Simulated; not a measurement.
# BN: an internal coordinate against the cell

Aim: map the energy of BN (P6_3mc, No. 186; 4 atoms in the cell) over two coordinates, and find its wells, ridges and stiffness.

Computed with an electronic-structure code (DFT PBE, scalar-relativistic, plane waves, PAW, unless a step's input says otherwise).

**1. The starting structure**

It takes space group P6_3mc (No. 186, hexagonal). The conventional cell has a = 2.555 Å, b = 2.555 Å, c = 4.225 Å, α = 90.00°, β = 90.00°, γ = 120.00°. B (site symmetry 3m) has 4 N at 1.57 to 1.58 Å as nearest neighbours. N (site symmetry 3m) has 4 B at 1.57 to 1.58 Å as nearest neighbours.

Coordinates:

```
CELL_PARAMETERS angstrom
2.55462 0.00000 0.00000
-1.27731 2.21237 0.00000
0.00000 0.00000 4.22455
ATOMIC_POSITIONS crystal
B 0.66667 0.33333 0.99981
B 0.33333 0.66667 0.49981
N 0.66667 0.33333 0.62519
N 0.33333 0.66667 0.12519
```

It goes back to a database entry, which need not be the stable form.

This cell was relaxed beforehand with the same method: volume 5.97 Å³/atom, gap on the mesh 5.23 eV.

**2. Setting up the map**

Atoms count from 1 in the order of the input.

The energy is mapped over a free internal coordinate and the cell.

First coordinate, shift of N3 along [0 0 1], its symmetry partners moved as symmetry demands (measured in the relaxed cell): 11 values from −0.25 Å. Second coordinate, c/a of the conventional cell at fixed volume: 11 values from 1.521 to 1.786.

Nothing else is relaxed (all other coordinates fixed). Energies count from the relaxed crystal. Points are written as (first, second).

**3. Grid point (−0.25 Å, 1.680)**

File input.yaml:

```yaml
crystal:
  lattice:
    - [2.541164548, 0.0, 0.0]
    - [-1.270582274, 2.2007130538, 0.0]
    - [0.0, 0.0, 4.2694105571]
  atoms:
    - { symbol: B, position: [0.6666666667, 0.3333333333, 0.9998064452] }
    - { symbol: B, position: [0.3333333333, 0.6666666667, 0.4998064452] }
    - { symbol: "N", position: [0.6666666667, 0.3333333333, 0.5660156466] }
    - { symbol: "N", position: [0.3333333333, 0.6666666667, 0.0660156466] }
basis:
  ecutwfc: 520.0
kpoints:
  mp_grid: { grid: [12, 12, 6] }
hamiltonian:
  xc: pbe
scf:
  occupations: { method: gaussian, width: 0.05 }
output:
  forces: true
  stress: true
  eigenvalues: true
```

On the command line:

```bash
> dft run input.yaml --threads 1 --pin off --max-ram 2048MiB --backend cpu --events-out ev --progress --plain --runs-dir out
```

Further runs follow: all other points of the grid.

Q: Predict the outcome of this session. Wanted: lowest point; pressure; band gap on the k-mesh.

**Answer**, as computed:

| quantity | value |
| --- | --- |
| lowest point | (0.00 Å, 1.654), 0 meV/atom |
| highest computed point (blank points may lie higher) | (0.25 Å, 1.521), 734 meV/atom above the lowest |
| pressure (GPa) | −0.9 at (0.10 Å, 1.786) to 46.0 at (0.25 Å, 1.521); 0.0 at the lowest point |
| band gap on the k-mesh (eV) | 0.80 at (0.25 Å, 1.786) to 5.76 at (−0.05 Å, 1.786); 5.23 at the lowest point |
| time for all points | 5.7 min on 1 thread, shared host |

**Reading.** The lowest computed point is at (0.00 Å, 1.654), which is the relaxed crystal itself. No other kind of well shows on this grid. The highest computed point, (0.25 Å, 1.521), lies 734 meV/atom above the lowest. Round the minimum the two coordinates are nearly uncoupled.

Hardware used for the timed run behind this: one thread of Arm Neoverse V1. The machine was shared with other jobs. The program was a development build.
